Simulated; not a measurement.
**InH5O: single points with varied inputs**

How do the results and run time of InH5O respond when the settings are drawn wide?

Method: the settings change from run to run; program: unnamed code, Gaussian basis.

1 further run of the same task is left out (for a known fault of the program).

## 1. The relaxed structure

The geometry comes from an earlier relaxation with PBE0-D4 in a triple-zeta def2 set; it is a stationary point, not always the lowest conformer. In takes a core potential in def2 sets; no spin-orbit term is included.

SMILES `[OH2+][InH3-]`, 7 atoms, charge 0, spin multiplicity 1.

Atoms are counted from 1 here; the program's logs count them from 0.

Bond lengths: O1–In2 2.437 Å, O1–H3 0.962 Å, O1–H4 0.962 Å, In2–H5 1.736 Å, In2–H6 1.736 Å, In2–H7 1.725 Å. Angles: In2–O1–H3 110.7°, In2–O1–H4 109.7°, H3–O1–H4 106.4°, O1–In2–H5 91.4°, O1–In2–H6 91.9°, O1–In2–H7 99.2°, H5–In2–H6 118.4°, H5–In2–H7 120.1°, H6–In2–H7 119.9°.

As a file:

```xyz
7
H5InO
O     0.0117   -1.3655    0.0928
In    0.2634    1.0490   -0.1222
H    -0.3660   -1.5927    0.9480
H    -0.6056   -1.6870   -0.5716
H    -0.7089    1.0666   -1.5597
H    -0.5151    1.3232    1.4051
H     1.9818    1.1384   -0.2382
```

## 2. BLYP/x2c-TZVPPall

This run has atoms shaken by 0.03 Å, D3(BJ) with three-body dispersion, high accuracy, the search for lower states set to full.

in.yaml

```yaml
crystal:
  periodic: [false, false, false]
  atoms:
    - {symbol: O, position_ang: [0.039194, -1.345829, 0.078980]}
    - {symbol: In, position_ang: [0.213968, 1.089377, -0.134614]}
    - {symbol: H, position_ang: [-0.369559, -1.622651, 0.933816]}
    - {symbol: H, position_ang: [-0.639599, -1.651273, -0.587164]}
    - {symbol: H, position_ang: [-0.737503, 1.108713, -1.546647]}
    - {symbol: H, position_ang: [-0.536919, 1.303387, 1.419326]}
    - {symbol: H, position_ang: [1.992129, 1.090834, -0.228256]}
basis:
  gaussian: {orbitals: x2c-TZVPPall}
hamiltonian: {xc: {name: BLYP}, dispersion: d3bjatm}
accuracy: high
scf: {lower_state_search: full}
output: {forces: true}
```

Command:

```
> dft run in.yaml --threads 4 --pin off --events-out ev --progress --plain --max-ram 10444MiB
```

Standard output:

```text
Functional definition: BLYP
  name "BLYP"
  cite "Becke, Phys. Rev. A 38, 3098 (1988) doi:10.1103/PhysRevA.38.3098"
  cite "Lee, Yang & Parr, Phys. Rev. B 37, 785 (1988) doi:10.1103/PhysRevB.37.785"
  parameter beta = 0.0042
  parameter a = 0.04918
  parameter b = 0.132
  parameter c = 0.2533
  parameter d = 0.349
  exchange = b88_x(beta = beta)
  correlation = lyp_c(a = a, b = b, c = c, d = d)
2910 factors; integrals over basis functions are off by at most 1.5e-8 eV
mean field evaluation 1: about -162159.9655 eV, gradient 6.1e1 eV
mean field evaluation 2: about -162159.9564 eV, gradient 6.1e1 eV
mean field evaluation 4: about -162165.8943 eV, gradient 1.4e1 eV
mean field evaluation 8: about -162166.4103 eV, gradient 4.0e-1 eV
mean field evaluation 16: about -162166.4094 eV, gradient 5.5e-5 eV
mean field -162166.40943057 eV, -5959.5056262332 hartree, gradient 7.0e-8 eV, S^2 0.000000; 0 other end points of the search recorded, 0 dependent functions left out
the calculation of the forces begins
reference -162166.40948350 eV, -5959.5056281784 hartree; 31, 31 occupied and 130, 130 virtual orbitals, 2910 factors
Total energy: -162166.59524322 eV, -5959.5124547220 hartree
Relativity: scalar
Atom 0 at     0.039194    -1.345829     0.078980 Å, force    -1.255120    -0.846764    -0.217811 eV/Å
Atom 1 at     0.213968     1.089377    -0.134614 Å, force     0.790689    -0.006903     0.375708 eV/Å
Atom 2 at    -0.369559    -1.622651     0.933816 Å, force     0.385917     0.281901    -0.382398 eV/Å
Atom 3 at    -0.639599    -1.651273    -0.587164 Å, force     0.823724     0.353789     0.561684 eV/Å
Atom 4 at    -0.737503     1.108713    -1.546647 Å, force    -0.303539     0.036249    -0.470788 eV/Å
Atom 5 at    -0.536919     1.303387     1.419326 Å, force    -0.074143     0.094944     0.137606 eV/Å
Atom 6 at     1.992129     1.090834    -0.228256 Å, force    -0.367528     0.086784    -0.004001 eV/Å
Dipole moment:    -0.386134    -0.607330     0.071341 e Å
```

Run time: 7 s. Hardware: 4 threads of Arm Neoverse V1, shared host; peak memory 0.58 GiB.

Largest force 1.530 eV/Å, dipole 3.47 D.

## 3. rPW86-PBE/def2-SVP

Set apart from the defaults: a point charge of 2.00 e beside it, rVV10 dispersion.

in.yaml

```yaml
crystal:
  periodic: [false, false, false]
  atoms:
    - {symbol: O, position_ang: [0.011664, -1.365547, 0.092759]}
    - {symbol: In, position_ang: [0.263413, 1.048978, -0.122173]}
    - {symbol: H, position_ang: [-0.365959, -1.592678, 0.948003]}
    - {symbol: H, position_ang: [-0.605566, -1.686979, -0.571606]}
    - {symbol: H, position_ang: [-0.708941, 1.066558, -1.559654]}
    - {symbol: H, position_ang: [-0.515119, 1.323243, 1.405093]}
    - {symbol: H, position_ang: [1.981808, 1.138425, -0.238221]}
basis:
  gaussian: {orbitals: def2-SVP, point_charges: [{charge: 2.00, position_ang: [5.026, -0.362, 0.686]}]}
hamiltonian: {xc: {name: rPW86-PBE}, dispersion: rvv10}
output: {forces: true}
```

The command is unchanged.

Standard output:

```text
Functional definition: rPW86-PBE+rVV10
  name "rPW86-PBE+rVV10"
  cite "Murray, Lee & Langreth, J. Chem. Theory Comput. 5, 2754 (2009) doi:10.1021/ct900365q"
  cite "Perdew, Burke & Ernzerhof, Phys. Rev. Lett. 77, 3865 (1996) doi:10.1103/PhysRevLett.77.3865"
  cite "Vydrov & Van Voorhis, J. Chem. Phys. 133, 244103 (2010) doi:10.1063/1.3521275"
  cite "Sabatini, Gorni & de Gironcoli, Phys. Rev. B 87, 041108(R) (2013) doi:10.1103/PhysRevB.87.041108"
  parent "pbe"
  exchange = rpw86_x
  correlation = pbe_c + rvv10(6.3, 0.0093)
749 factors; their error is unknown
mean field evaluation 1: about -7301.3501 eV, gradient 5.5e1 eV
mean field evaluation 2: about -7283.6843 eV, gradient 1.1e2 eV
mean field evaluation 4: about -7306.9411 eV, gradient 2.6e0 eV
mean field evaluation 8: about -7306.9652 eV, gradient 2.5e-2 eV
mean field evaluation 16: about -7306.9526 eV, gradient 2.9e-5 eV
mean field -7306.95261585 eV, -268.5255558022 hartree, gradient 2.9e-5 eV, S^2 0.000000; 0 other end points of the search recorded, 0 dependent functions left out
the calculation of the forces begins
reference -7306.95273274 eV, -268.5255600976 hartree; 17, 17 occupied and 48, 48 virtual orbitals, 749 factors
Total energy: -7306.95273274 eV, -268.5255600976 hartree
Atom 0 at     0.011664    -1.365547     0.092759 Å, force     1.206470     0.458589    -0.080382 eV/Å
Atom 1 at     0.263413     1.048978    -0.122173 Å, force    -1.313444     0.007098    -0.044789 eV/Å
Atom 2 at    -0.365959    -1.592678     0.948003 Å, force    -0.538680    -0.209293     0.613613 eV/Å
Atom 3 at    -0.605566    -1.686979    -0.571606 Å, force    -0.625466    -0.293541    -0.515301 eV/Å
Atom 4 at    -0.708941     1.066558    -1.559654 Å, force     0.209504     0.038831    -0.126420 eV/Å
Atom 5 at    -0.515119     1.323243     1.405093 Å, force     0.218366     0.034333     0.193732 eV/Å
Atom 6 at     1.981808     1.138425    -0.238221 Å, force     1.348863    -0.355922     0.141301 eV/Å
Dipole moment:    -0.903529    -0.648062     0.049427 e Å
```

It took 1.8 s on 4 threads of Arm Neoverse V1, shared host.

Largest force 1.402 eV/Å, dipole 5.35 D.

## 4. r2SCANh/def2-mTZVP

This run has atoms shaken by 0.08 Å, high accuracy, the search for lower states set to light.

in.yaml

```yaml
crystal:
  periodic: [false, false, false]
  atoms:
    - {symbol: O, position_ang: [-0.001404, -1.367802, 0.148183]}
    - {symbol: In, position_ang: [0.445523, 1.094688, -0.145511]}
    - {symbol: H, position_ang: [-0.259676, -1.548007, 1.091968]}
    - {symbol: H, position_ang: [-0.643157, -1.735042, -0.570334]}
    - {symbol: H, position_ang: [-0.786155, 1.064484, -1.453429]}
    - {symbol: H, position_ang: [-0.591183, 1.367384, 1.369313]}
    - {symbol: H, position_ang: [2.055069, 1.146361, -0.321719]}
basis:
  gaussian: {orbitals: def2-mTZVP}
hamiltonian: {xc: {name: r2SCANh}}
accuracy: high
scf: {lower_state_search: light}
```

Same command.

Standard output:

```text
Functional definition: r2SCANh
  name "r2SCANh"
  cite "Bursch, Neugebauer, Ehlert & Grimme, J. Chem. Phys. 156, 134105 (2022) doi:10.1063/5.0086040"
  cite "Furness, Kaplan, Ning, Perdew & Sun, J. Phys. Chem. Lett. 11, 8208 (2020) doi:10.1021/acs.jpclett.0c02405"
  cite "Furness, Kaplan, Ning, Perdew & Sun, J. Phys. Chem. Lett. 11, 9248 (2020) doi:10.1021/acs.jpclett.0c03077"
  parent r2scan
  parameter a = 0.1
  parameter k0 = 0.174
  parameter k1 = 0.065
  parameter a1 = 4.9479
  exchange = (1 - a)*r2scan_x(k0 = k0, k1 = k1, a1 = a1) + a*exact_x
  correlation = r2scan_c
1638 factors; integrals over basis functions are off by at most 3.7e-9 eV
mean field evaluation 1: about -7297.9942 eV, gradient 5.0e1 eV
mean field evaluation 2: about -7289.8853 eV, gradient 8.3e1 eV
mean field evaluation 4: about -7302.1447 eV, gradient 1.9e0 eV
mean field evaluation 8: about -7302.1821 eV, gradient 6.3e-2 eV
mean field evaluation 16: about -7302.1821 eV, gradient 4.8e-6 eV
mean field -7302.18212906 eV, -268.3502436462 hartree, gradient 5.0e-8 eV, S^2 0.000000; 0 other end points of the search recorded, 0 dependent functions left out
reference -7302.18213045 eV, -268.3502436973 hartree; 17, 17 occupied and 58, 58 virtual orbitals, 1638 factors
Total energy: -7302.18213045 eV, -268.3502436973 hartree
```

Wall time 3.2 s (4 threads of Arm Neoverse V1, shared host); peak memory 0.28 GiB.

## 5. PBE-QIDH/def2-mTZVPP

Set apart from the defaults: coordinates scaled by 1.12, high accuracy, the search for lower states set to light.

in.yaml

```yaml
crystal:
  periodic: [false, false, false]
  atoms:
    - {symbol: O, position_ang: [0.013063, -1.529413, 0.103891]}
    - {symbol: In, position_ang: [0.295022, 1.174856, -0.136834]}
    - {symbol: H, position_ang: [-0.409875, -1.783800, 1.061763]}
    - {symbol: H, position_ang: [-0.678234, -1.889416, -0.640198]}
    - {symbol: H, position_ang: [-0.794013, 1.194545, -1.746813]}
    - {symbol: H, position_ang: [-0.576933, 1.482033, 1.573704]}
    - {symbol: H, position_ang: [2.219625, 1.275036, -0.266807]}
basis:
  gaussian: {orbitals: def2-mTZVPP}
hamiltonian: {xc: {name: PBE-QIDH}}
accuracy: high
scf: {lower_state_search: light}
output: {forces: true}
```

Same command.

Standard output:

```text
Functional definition: PBE-QIDH
  name "PBE-QIDH"
  cite "Brémond, Sancho-García, Pérez-Jiménez & Adamo, J. Chem. Phys. 141, 031101 (2014) doi:10.1063/1.4890314"
  cite "Perdew, Burke & Ernzerhof, Phys. Rev. Lett. 77, 3865 (1996) doi:10.1103/PhysRevLett.77.3865"
  parameter a = 3^(-1/3)
  parameter c = 1/3
  exchange = (1 - a)*pbe_x + a*exact_x
  correlation = (1 - c)*pbe_c + c*(mp2_os + mp2_ss)
1871 factors; integrals over basis functions are off by at most 1.7e-8 eV
mean field evaluation 1: about -7285.1413 eV, gradient 3.3e1 eV
mean field evaluation 2: about -7285.1643 eV, gradient 3.3e1 eV
mean field evaluation 4: about -7287.1643 eV, gradient 1.8e0 eV
mean field evaluation 8: about -7287.1764 eV, gradient 1.5e-1 eV
mean field evaluation 16: about -7287.1765 eV, gradient 1.3e-5 eV
mean field -7287.17648735 eV, -267.7987964846 hartree, gradient 7.6e-9 eV, S^2 0.000000; 0 other end points of the search recorded, 0 dependent functions left out
5 core orbitals not correlated: weight in the atoms' cores, before any rotation towards them, 1.000 or more for the frozen orbitals, at most 0.000 for the correlated occupied ones
reference -7287.17648907 eV, -267.7987965477 hartree; 12, 12 occupied and 68, 68 virtual orbitals, 1871 factors
second order -11.48421735 eV of doubles, -0.00000000 eV of singles
the calculation of the forces begins
Total energy: -7291.00456152 eV, -267.9394756154 hartree
Atom 0 at     0.013063    -1.529413     0.103891 Å, force    -3.979378    -1.837380     0.738652 eV/Å
Atom 1 at     0.295022     1.174856    -0.136834 Å, force    -0.087972    -0.010791     0.013282 eV/Å
Atom 2 at    -0.409875    -1.783800     1.061763 Å, force     1.451236     0.948988    -4.042801 eV/Å
Atom 3 at    -0.678234    -1.889416    -0.640198 Å, force     2.604767     1.399376     3.253601 eV/Å
Atom 4 at    -0.794013     1.194545    -1.746813 Å, force     1.038822    -0.050860     1.527354 eV/Å
Atom 5 at    -0.576933     1.482033     1.573704 Å, force     0.833534    -0.321170    -1.616925 eV/Å
Atom 6 at     2.219625     1.275036    -0.266807 Å, force    -1.861009    -0.128163     0.126837 eV/Å
Dipole moment:    -0.349671    -0.590567     0.098505 e Å
```

Wall time 6 s (4 threads of Arm Neoverse V1, shared host); peak memory 0.32 GiB.

Largest force 4.445 eV/Å, dipole 3.33 D.

(Continued in part 2 of 2.)
